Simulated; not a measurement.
# CH3ClF2MoOS: single points with varied inputs

How do the results and run time of CH3ClF2MoOS respond when the settings are drawn wide?

Computed with an electronic-structure code, Gaussian basis. Level: the settings change from run to run.

### 1 The molecule

The structure was relaxed beforehand with PBE0-D4 in a triple-zeta def2 set. Mo takes a core potential in def2 sets; no spin-orbit term is included.

10 atoms, charge 0, spin multiplicity 1.

Atoms are counted from 1 here; the program's logs count them from 0.

Bond lengths: C1–O2 1.397 Å, C1–H8 1.096 Å, C1–H9 1.091 Å, C1–H10 1.094 Å, O2–Mo3 1.822 Å, Mo3–F4 1.855 Å, Mo3–F5 1.845 Å, Mo3–S6 2.073 Å, Mo3–Cl7 2.300 Å. Angles: O2–C1–H8 108.6°, O2–C1–H9 108.6°, O2–C1–H10 110.3°, H8–C1–H9 109.9°, H8–C1–H10 109.6°, H9–C1–H10 109.8°, C1–O2–Mo3 140.5°, O2–Mo3–F4 89.1°, O2–Mo3–F5 152.0°, O2–Mo3–S6 103.8°, O2–Mo3–Cl7 86.3°, F4–Mo3–F5 83.9°, F4–Mo3–S6 108.7°, F4–Mo3–Cl7 144.3°, F5–Mo3–S6 104.1°, F5–Mo3–Cl7 83.8°, S6–Mo3–Cl7 106.8°.

### 2 RPA/def2-TZVPD

This run has high accuracy.

in.yaml reads:

```yaml
crystal:
  periodic: [false, false, false]
  atoms:
    - {symbol: C, position_ang: [0.440022, -1.674098, 0.085275]}
    - {symbol: O, position_ang: [-0.192013, -0.504855, 0.513998]}
    - {symbol: Mo, position_ang: [-0.446703, 1.224781, 0.001557]}
    - {symbol: F, position_ang: [-1.971912, 0.699211, -0.914816]}
    - {symbol: F, position_ang: [-0.396710, 2.575631, -1.254659]}
    - {symbol: S, position_ang: [-1.019123, 2.180026, 1.749845]}
    - {symbol: Cl, position_ang: [1.845875, 1.369793, -0.113923]}
    - {symbol: H, position_ang: [1.498679, -1.454378, -0.094646]}
    - {symbol: H, position_ang: [0.345247, -2.428905, 0.867865]}
    - {symbol: H, position_ang: [-0.020362, -2.038404, -0.837495]}
basis:
  gaussian: {orbitals: def2-TZVPD}
hamiltonian: {xc: {name: PBE0}}
correlation: {method: rpa}
accuracy: high
```

The run is started by

```
dft run in.yaml --threads 4 --pin off --events-out ev --progress --plain --max-ram 11315MiB
```

The log of the run:

```text
Functional definition: PBE0
  name "PBE0"
  cite "Adamo & Barone, J. Chem. Phys. 110, 6158 (1999) doi:10.1063/1.478522"
  cite "Perdew, Burke & Ernzerhof, Phys. Rev. Lett. 77, 3865 (1996) doi:10.1103/PhysRevLett.77.3865"
  parent pbe
  parameter a = 0.25
  parameter kappa = 0.804
  parameter beta = 0.06672455060314922
  exchange = (1 - a)*pbe_x(kappa = kappa, mu = beta*pi^2/3) + a*exact_x
  correlation = pbe_c(beta = beta)
5211 factors; integrals over basis functions are off by at most 5.7e-9 eV
mean field evaluation 1: about -33762.8602 eV, gradient 7.9e1 eV
mean field evaluation 2: about -33763.1453 eV, gradient 7.9e1 eV
mean field evaluation 4: about -33769.7527 eV, gradient 4.7e1 eV
mean field evaluation 8: about -33773.7005 eV, gradient 1.5e0 eV
mean field evaluation 16: about -33773.7210 eV, gradient 7.4e-3 eV
mean field evaluation 32: about -33773.7210 eV, gradient 9.9e-8 eV
mean field -33773.72099134 eV, -1241.1613537816 hartree, gradient 9.9e-8 eV, S^2 0.000000; 0 other end points of the search recorded, 0 dependent functions left out
14 core orbitals not correlated: weight in the atoms' cores, before any rotation towards them, 1.000 or more for the frozen orbitals, at most 0.000 for the correlated occupied ones
reference -33690.52584306 eV, -1238.1039884739 hartree; 27, 27 occupied and 275, 275 virtual orbitals, 5211 factors
Total energy: -33757.30436685 eV, -1240.5580539591 hartree
```

Wall time 67 s (4 threads of Arm Neoverse V2, shared host); peak memory 3.9 GiB.

### 3 SPW92/def2-TZVPD

Set apart from the defaults: charge -1, multiplicity 2, restricted open-shell orbitals, a point charge of 1.00 e beside it, the search for lower states set to off.

Changes to in.yaml since step 2:

```diff
@@ -14,5 +14,7 @@
 basis:
-  gaussian: {orbitals: def2-TZVPD}
-hamiltonian: {xc: {name: PBE0}}
-correlation: {method: rpa}
-accuracy: high
+  gaussian: {orbitals: def2-TZVPD, point_charges: [{charge: 1.00, position_ang: [4.354, -0.082, 0.569]}]}
+total_charge: -1
+magnetization: {spin_polarized: false, initial_magnetization: 1}
+hamiltonian: {xc: {name: SPW92}}
+scf: {lower_state_search: off}
+output: {forces: true}
```

Same command.

The log of the run, shortened:

```text
Functional definition: SPW92
  name "SPW92"
  cite "Dirac, Proc. Camb. Phil. Soc. 26, 376 (1930) doi:10.1017/S0305004100016108"
  cite "Slater, Phys. Rev. 81, 385 (1951) doi:10.1103/PhysRev.81.385"
  cite "Perdew & Wang, Phys. Rev. B 45, 13244 (1992) doi:10.1103/PhysRevB.45.13244"
[...]
1786 factors; their error is unknown
[...]
mean field -33659.19847724 eV, -1236.9527290145 hartree, gradient 2.7e-6 eV, S^2 0.750000; 0 other end points of the search recorded, 0 dependent functions left out
[...]
reference -33659.19854359 eV, -1236.9527314528 hartree; 42, 41 occupied and 274, 275 virtual orbitals, 1786 factors
Total energy: -33659.19854359 eV, -1236.9527314528 hartree
Atom 0 at     0.440022    -1.674098     0.085275 Å, force    -0.240400     0.634889     0.254394 eV/Å
Atom 1 at    -0.192013    -0.504855     0.513998 Å, force     0.301865    -0.861836     0.010564 eV/Å
Atom 2 at    -0.446703     1.224781     0.001557 Å, force     0.259173     0.272338    -0.362195 eV/Å
Atom 3 at    -1.971912     0.699211    -0.914816 Å, force    -0.084345    -0.012135    -0.057996 eV/Å
Atom 4 at    -0.396710     2.575631    -1.254659 Å, force     0.051498     0.200519    -0.132451 eV/Å
Atom 5 at    -1.019123     2.180026     1.749845 Å, force    -0.181963     0.300736     0.460121 eV/Å
Atom 6 at     1.845875     1.369793    -0.113923 Å, force     1.244711    -1.264404     0.372429 eV/Å
Atom 7 at     1.498679    -1.454378    -0.094646 Å, force     0.446919     0.136674    -0.129277 eV/Å
Atom 8 at     0.345247    -2.428905     0.867865 Å, force    -0.051602    -0.263520     0.251706 eV/Å
Atom 9 at    -0.020362    -2.038404    -0.837495 Å, force    -0.147072    -0.087888    -0.267211 eV/Å
Dipole moment:    -3.527672     0.072325    -0.123758 e Å
Checks for a lower state left out: stability, starts, cluster_reference, orbital_swaps, neighbouring_geometries, increment
```

It took 6 s on 4 threads of Arm Neoverse V2, shared host.

Largest force 1.813 eV/Å.

### 4 BHLYP/def2-mTZVP

This run has charge -1, multiplicity 2, coordinates scaled by 1.05, finite nuclei.

in.yaml reads:

```yaml
crystal:
  periodic: [false, false, false]
  atoms:
    - {symbol: C, position_ang: [0.462023, -1.757803, 0.089539]}
    - {symbol: O, position_ang: [-0.201613, -0.530098, 0.539698]}
    - {symbol: Mo, position_ang: [-0.469038, 1.286020, 0.001635]}
    - {symbol: F, position_ang: [-2.070507, 0.734172, -0.960557]}
    - {symbol: F, position_ang: [-0.416545, 2.704413, -1.317392]}
    - {symbol: S, position_ang: [-1.070080, 2.289027, 1.837337]}
    - {symbol: Cl, position_ang: [1.938168, 1.438282, -0.119619]}
    - {symbol: H, position_ang: [1.573613, -1.527097, -0.099378]}
    - {symbol: H, position_ang: [0.362509, -2.550351, 0.911258]}
    - {symbol: H, position_ang: [-0.021380, -2.140324, -0.879370]}
basis:
  gaussian: {orbitals: def2-mTZVP, nuclear_model: gaussian}
total_charge: -1
magnetization: {spin_polarized: true, initial_magnetization: 1}
hamiltonian: {xc: {name: BHLYP}}
output: {forces: true}
```

Launched as before.

The log of the run, shortened:

```text
Functional definition: BHLYP
  name "BHLYP"
  cite "Becke, J. Chem. Phys. 98, 1372 (1993) doi:10.1063/1.464304"
  cite "Becke, Phys. Rev. A 38, 3098 (1988) doi:10.1103/PhysRevA.38.3098"
  cite "Lee, Yang & Parr, Phys. Rev. B 37, 785 (1988) doi:10.1103/PhysRevB.37.785"
[...]
1546 factors; integrals over basis functions are off by at most 1.1e-3 eV
[...]
mean field -33784.01926362 eV, -1241.5398083072 hartree, gradient 1.8e-6 eV, S^2 0.787866; 6 other end points of the search recorded, 0 dependent functions left out
[...]
reference -33784.01949683 eV, -1241.5398168778 hartree; 42, 41 occupied and 125, 126 virtual orbitals, 1546 factors
Total energy: -33784.01949683 eV, -1241.5398168778 hartree
Atom 0 at     0.462023    -1.757803     0.089539 Å, force    -0.045221     1.219926     0.155517 eV/Å
Atom 1 at    -0.201613    -0.530098     0.539698 Å, force     0.748721    -2.754513    -0.992654 eV/Å
Atom 2 at    -0.469038     1.286020     0.001635 Å, force    -0.465837     1.562064     1.281819 eV/Å
Atom 3 at    -2.070507     0.734172    -0.960557 Å, force     0.578333    -0.010330     0.251877 eV/Å
Atom 4 at    -0.416545     2.704413    -1.317392 Å, force    -0.115936    -0.529247     0.065711 eV/Å
Atom 5 at    -1.070080     2.289027     1.837337 Å, force     0.398838    -0.731056    -1.294408 eV/Å
Atom 6 at     1.938168     1.438282    -0.119619 Å, force    -0.126459    -0.118113    -0.043376 eV/Å
Atom 7 at     1.573613    -1.527097    -0.099378 Å, force    -1.849605    -0.521059     0.299558 eV/Å
Atom 8 at     0.362509    -2.550351     0.911258 Å, force     0.123235     1.304785    -1.330803 eV/Å
Atom 9 at    -0.021380    -2.140324    -0.879370 Å, force     0.753930     0.577544     1.606758 eV/Å
Dipole moment:     0.153543    -0.672205     0.173630 e Å
```

Wall time 19 s (4 threads of Arm Neoverse V2, shared host); peak memory 0.72 GiB.

Largest force 3.022 eV/Å, ⟨S²⟩ 0.788.

### 5 wB97X-V/def2-SVPD

Set apart from the defaults: the search for lower states set to full.

in.yaml reads:

```yaml
crystal:
  periodic: [false, false, false]
  atoms:
    - {symbol: C, position_ang: [0.440022, -1.674098, 0.085275]}
    - {symbol: O, position_ang: [-0.192013, -0.504855, 0.513998]}
    - {symbol: Mo, position_ang: [-0.446703, 1.224781, 0.001557]}
    - {symbol: F, position_ang: [-1.971912, 0.699211, -0.914816]}
    - {symbol: F, position_ang: [-0.396710, 2.575631, -1.254659]}
    - {symbol: S, position_ang: [-1.019123, 2.180026, 1.749845]}
    - {symbol: Cl, position_ang: [1.845875, 1.369793, -0.113923]}
    - {symbol: H, position_ang: [1.498679, -1.454378, -0.094646]}
    - {symbol: H, position_ang: [0.345247, -2.428905, 0.867865]}
    - {symbol: H, position_ang: [-0.020362, -2.038404, -0.837495]}
basis:
  gaussian: {orbitals: def2-SVPD}
hamiltonian: {xc: {name: wB97X-V}}
scf: {lower_state_search: full}
```

The command is unchanged.

The log of the run, shortened:

```text
Functional definition: wB97X-V
  name "wB97X-V"
  cite "Mardirossian & Head-Gordon, Phys. Chem. Chem. Phys. 16, 9904 (2014) doi:10.1039/C3CP54374A"
  cite "Becke, J. Chem. Phys. 107, 8554 (1997) doi:10.1063/1.475007"
  cite "Vydrov & Van Voorhis, J. Chem. Phys. 133, 244103 (2010) doi:10.1063/1.3521275"
[...]
      + integral(e_c_pw_opposite_spin*poly(b97_u_opposite, cos0, cos1)) + vv10(b, c)
1788 factors; their error is unknown
607 factors; integrals over basis functions are off by at most 2.4e-5 eV
[...]
mean field -33764.51339676 eV, -1240.8229809216 hartree, gradient 7.3e-5 eV, S^2 0.000000; 3 other end points of the search recorded, 0 dependent functions left out
reference -33764.51339380 eV, -1240.8229808131 hartree; 41, 41 occupied and 160, 160 virtual orbitals, 1788 factors
Total energy: -33764.51339380 eV, -1240.8229808131 hartree
```

Wall time 29 s (4 threads of Arm Neoverse V2, shared host); peak memory 1.1 GiB.

### 6 wB97X/x2c-TZVPPall

Options: charge -1, multiplicity 2, high accuracy.

Changes to in.yaml since step 5:

```diff
@@ -14,4 +14,6 @@
 basis:
-  gaussian: {orbitals: def2-SVPD}
-hamiltonian: {xc: {name: wB97X-V}}
-scf: {lower_state_search: full}
+  gaussian: {orbitals: x2c-TZVPPall}
+total_charge: -1
+magnetization: {spin_polarized: true, initial_magnetization: 1}
+hamiltonian: {xc: {name: wB97X}}
+accuracy: high
```

Same command.

The log of the run, shortened:

```text
Functional definition: wB97X
  name "wB97X"
  cite "Chai & Head-Gordon, J. Chem. Phys. 128, 084106 (2008) doi:10.1063/1.2834918"
  cite "Becke, J. Chem. Phys. 107, 8554 (1997) doi:10.1063/1.475007"
[...]
  # The coefficients of nought are those of the uniform gas.
[...]
      + exact_x_lr(omega)
[...]
      + integral(e_c_pw_opposite_spin*poly(b97_u_opposite, 1, cos1, cos2, cos3, cos4))
5618 factors; integrals over basis functions are off by at most 3.5e-8 eV
614 factors; integrals over basis functions are off by at most 2.1e-9 eV
[...]
mean field -142177.60609666 eV, -5224.9306526095 hartree, gradient 8.8e-8 eV, S^2 0.757807; 4 other end points of the search recorded, 0 dependent functions left out
reference -142177.60609154 eV, -5224.9306524213 hartree; 56, 55 occupied and 273, 274 virtual orbitals, 5618 factors
Total energy: -142177.60609154 eV, -5224.9306524213 hartree
Relativity: scalar
```

Wall time 6.1 min (4 threads of Arm Neoverse V2, shared host); peak memory 6.1 GiB.

⟨S²⟩ 0.758.

### 7 PBE0/def2-SVPD

Set apart from the defaults: multiplicity 3, atoms shaken by 0.03 Å, D3(BJ) with three-body dispersion, high accuracy.

in.yaml reads:

```yaml
crystal:
  periodic: [false, false, false]
  atoms:
    - {symbol: C, position_ang: [0.486684, -1.633894, 0.089994]}
    - {symbol: O, position_ang: [-0.185709, -0.486609, 0.481684]}
    - {symbol: Mo, position_ang: [-0.406134, 1.257378, 0.056233]}
    - {symbol: F, position_ang: [-1.942454, 0.705168, -0.896012]}
    - {symbol: F, position_ang: [-0.446268, 2.632063, -1.204304]}
    - {symbol: S, position_ang: [-0.973933, 2.191222, 1.760632]}
    - {symbol: Cl, position_ang: [1.866620, 1.391211, -0.083931]}
    - {symbol: H, position_ang: [1.484184, -1.451261, -0.146250]}
    - {symbol: H, position_ang: [0.349774, -2.485063, 0.873527]}
    - {symbol: H, position_ang: [-0.041764, -2.050285, -0.895823]}
basis:
  gaussian: {orbitals: def2-SVPD}
magnetization: {spin_polarized: true, initial_magnetization: 2}
hamiltonian: {xc: {name: PBE0}, dispersion: d3bjatm}
accuracy: high
```

Launched as before.

The log of the run, shortened:

```text
Functional definition: PBE0
  name "PBE0"
  cite "Adamo & Barone, J. Chem. Phys. 110, 6158 (1999) doi:10.1063/1.478522"
  cite "Perdew, Burke & Ernzerhof, Phys. Rev. Lett. 77, 3865 (1996) doi:10.1103/PhysRevLett.77.3865"
  parent pbe
[...]
4026 factors; integrals over basis functions are off by at most 3.9e-9 eV
[...]
mean field -33752.56750942 eV, -1240.3839776592 hartree, gradient 2.6e-8 eV, S^2 2.018312; 7 other end points of the search recorded, 0 dependent functions left out
reference -33752.56751331 eV, -1240.3839778020 hartree; 42, 40 occupied and 159, 161 virtual orbitals, 4026 factors
Total energy: -33752.86848171 eV, -1240.3950381869 hartree
```

Wall time 49 s (4 threads of Arm Neoverse V2, shared host); peak memory 1.9 GiB.

⟨S²⟩ 2.018.

### 8 MP2/def2-TZVP

This run has unrestricted orbitals, finite nuclei, a point charge of 1.00 e beside it.

in.yaml reads:

```yaml
crystal:
  periodic: [false, false, false]
  atoms:
    - {symbol: C, position_ang: [0.440022, -1.674098, 0.085275]}
    - {symbol: O, position_ang: [-0.192013, -0.504855, 0.513998]}
    - {symbol: Mo, position_ang: [-0.446703, 1.224781, 0.001557]}
    - {symbol: F, position_ang: [-1.971912, 0.699211, -0.914816]}
    - {symbol: F, position_ang: [-0.396710, 2.575631, -1.254659]}
    - {symbol: S, position_ang: [-1.019123, 2.180026, 1.749845]}
    - {symbol: Cl, position_ang: [1.845875, 1.369793, -0.113923]}
    - {symbol: H, position_ang: [1.498679, -1.454378, -0.094646]}
    - {symbol: H, position_ang: [0.345247, -2.428905, 0.867865]}
    - {symbol: H, position_ang: [-0.020362, -2.038404, -0.837495]}
basis:
  gaussian: {orbitals: def2-TZVP, nuclear_model: gaussian, point_charges: [{charge: 1.00, position_ang: [4.373, 0.257, 0.376]}]}
magnetization: {spin_polarized: true, initial_magnetization: 0}
hamiltonian: {xc: {name: HF}}
correlation: {method: mp2}
output: {forces: true}
```

The command is unchanged.

The log of the run, shortened:

```text
Functional definition: HF
  name "HF"
  cite "Fock, Z. Phys. 61, 126 (1930) doi:10.1007/BF01340294"
  parent pbe
[...]
1746 factors; integrals over basis functions are off by at most 1.3e-3 eV
[...]
mean field -33693.02807595 eV, -1238.1959438364 hartree, gradient 2.6e-6 eV, S^2 0.600806; 17 other end points of the search recorded, 0 dependent functions left out
14 core orbitals not correlated: weight in the atoms' cores, before any rotation towards them, 1.000 or more for the frozen orbitals, at most 0.000 for the correlated occupied ones
reference -33693.02807595 eV, -1238.1959438364 hartree; 27, 27 occupied and 215, 215 virtual orbitals, 1746 factors
second order -47.67395640 eV of doubles, -0.00000000 eV of singles
[...]
Total energy: -33740.70203234 eV, -1239.9479294194 hartree
Atom 0 at     0.440022    -1.674098     0.085275 Å, force     0.127900    -0.762014    -0.213608 eV/Å
Atom 1 at    -0.192013    -0.504855     0.513998 Å, force     0.075709     0.684676     0.212229 eV/Å
Atom 2 at    -0.446703     1.224781     0.001557 Å, force    -3.175970     2.056239     3.895475 eV/Å
Atom 3 at    -1.971912     0.699211    -0.914816 Å, force     0.779876     0.046588     0.115263 eV/Å
Atom 4 at    -0.396710     2.575631    -1.254659 Å, force     0.312178    -0.069100     0.112247 eV/Å
Atom 5 at    -1.019123     2.180026     1.749845 Å, force     1.275682    -2.099995    -3.779280 eV/Å
Atom 6 at     1.845875     1.369793    -0.113923 Å, force     1.265469    -0.324932    -0.226279 eV/Å
Atom 7 at     1.498679    -1.454378    -0.094646 Å, force    -0.079862     0.021785    -0.018767 eV/Å
Atom 8 at     0.345247    -2.428905     0.867865 Å, force    -0.011012     0.054429    -0.030211 eV/Å
Atom 9 at    -0.020362    -2.038404    -0.837495 Å, force     0.035958     0.050581     0.042665 eV/Å
Dipole moment:    -0.638435    -0.627942     0.373207 e Å
```

Wall time 98 s (4 threads of Arm Neoverse V2, shared host); peak memory 1.2 GiB.

Largest force 5.430 eV/Å, dipole 4.66 D, ⟨S²⟩ 0.601. The spin excess of 0.60 shows a contaminated determinant.

### 9 B2PLYP/def2-SVPD

Options: charge -1, multiplicity 2, atoms shaken by 0.03 Å, relativity set to none.

in.yaml reads:

```yaml
crystal:
  periodic: [false, false, false]
  atoms:
    - {symbol: C, position_ang: [0.398757, -1.675110, 0.116376]}
    - {symbol: O, position_ang: [-0.180077, -0.557733, 0.495407]}
    - {symbol: Mo, position_ang: [-0.413639, 1.215499, 0.014204]}
    - {symbol: F, position_ang: [-1.991023, 0.731233, -0.911343]}
    - {symbol: F, position_ang: [-0.382355, 2.585229, -1.249635]}
    - {symbol: S, position_ang: [-0.987887, 2.187899, 1.712844]}
    - {symbol: Cl, position_ang: [1.829439, 1.396063, -0.065467]}
    - {symbol: H, position_ang: [1.545943, -1.437828, -0.067466]}
    - {symbol: H, position_ang: [0.351765, -2.431051, 0.831964]}
    - {symbol: H, position_ang: [-0.001373, -2.067487, -0.839399]}
basis:
  gaussian: {orbitals: def2-SVPD}
total_charge: -1
magnetization: {spin_polarized: true, initial_magnetization: 1}
hamiltonian: {xc: {name: B2PLYP}, pseudopotentials: {relativity: none}}
output: {forces: true}
```

The command is unchanged.

The log of the run, shortened:

```text
Functional definition: B2PLYP
  name "B2PLYP"
  cite "Grimme, J. Chem. Phys. 124, 034108 (2006) doi:10.1063/1.2148954"
  cite "Becke, Phys. Rev. A 38, 3098 (1988) doi:10.1103/PhysRevA.38.3098"
  cite "Lee, Yang & Parr, Phys. Rev. B 37, 785 (1988) doi:10.1103/PhysRevB.37.785"
[...]
1920 factors; integrals over basis functions are off by at most 9.6e-4 eV
[...]
mean field -33743.58724757 eV, -1240.0539591231 hartree, gradient 8.0e-6 eV, S^2 0.766142; 4 other end points of the search recorded, 0 dependent functions left out
14 core orbitals not correlated: weight in the atoms' cores, before any rotation towards them, 1.000 or more for the frozen orbitals, at most 0.000 for the correlated occupied ones
reference -33743.58743447 eV, -1240.0539659918 hartree; 28, 27 occupied and 159, 160 virtual orbitals, 1920 factors
second order -49.30979247 eV of doubles, -0.00000000 eV of singles
[...]
Atom 0 at     0.398757    -1.675110     0.116376 Å, force     3.624244     0.279619    -2.734461 eV/Å
Atom 1 at    -0.180077    -0.557733     0.495407 Å, force    -1.710376    -0.371351     1.314819 eV/Å
Atom 2 at    -0.413639     1.215499     0.014204 Å, force    -0.624987     0.689806    -0.802359 eV/Å
Atom 3 at    -1.991023     0.731233    -0.911343 Å, force    -1.056757    -0.721494    -0.750035 eV/Å
Atom 4 at    -0.382355     2.585229    -1.249635 Å, force    -0.050446     1.332148    -1.672261 eV/Å
Atom 5 at    -0.987887     2.187899     1.712844 Å, force    -0.938588     1.476197     2.972749 eV/Å
Atom 6 at     1.829439     1.396063    -0.065467 Å, force     2.518768    -0.029082    -0.115440 eV/Å
Atom 7 at     1.545943    -1.437828    -0.067466 Å, force    -1.507826    -0.806116     0.117157 eV/Å
Atom 8 at     0.351765    -2.431051     0.831964 Å, force    -0.213725    -1.730739     1.723136 eV/Å
Atom 9 at    -0.001373    -2.067487    -0.839399 Å, force    -0.040306    -0.118987    -0.053306 eV/Å
Dipole moment:     0.088812    -0.482938     0.212765 e Å
```

It took 50 s on 4 threads of Arm Neoverse V2, shared host; peak memory 1.3 GiB.

Largest force 4.549 eV/Å, ⟨S²⟩ 0.766.

### 10 All runs side by side

```
             level  charge  multiplicity               geometry  functions  energy (eV)     time
    RPA/def2-TZVPD       0             1                relaxed        316   -33757.304     67 s
  SPW92/def2-TZVPD      -1             2  relaxed, point charge        316   -33659.199      6 s
  BHLYP/def2-mTZVP      -1             2                 scaled        167   -33784.019     19 s
 wB97X-V/def2-SVPD       0             1                relaxed        201   -33764.513     29 s
wB97X/x2c-TZVPPall      -1             2                relaxed        329  -142177.606  6.1 min
    PBE0/def2-SVPD       0             3                 shaken        201   -33752.868     49 s
     MP2/def2-TZVP       0             1  relaxed, point charge        256   -33740.702     98 s
  B2PLYP/def2-SVPD      -1             2                 shaken        201   -33756.901     50 s
```

### 11 Outcome

| quantity | value |
| --- | --- |
| runs | 8 |
| quickest | SPW92/def2-TZVPD, 6 s |
| slowest | wB97X/x2c-TZVPPall, 6.1 min |
| spread of total energies, same state and geometry | 7.2 eV |

What this shows: wB97X/x2c-TZVPPall took 61 times as long as SPW92/def2-TZVPD. The jobs differ in tasks and options as well as level. Total energies at one charge and spin differ by 7 eV between levels, so only differences within one level mean anything.
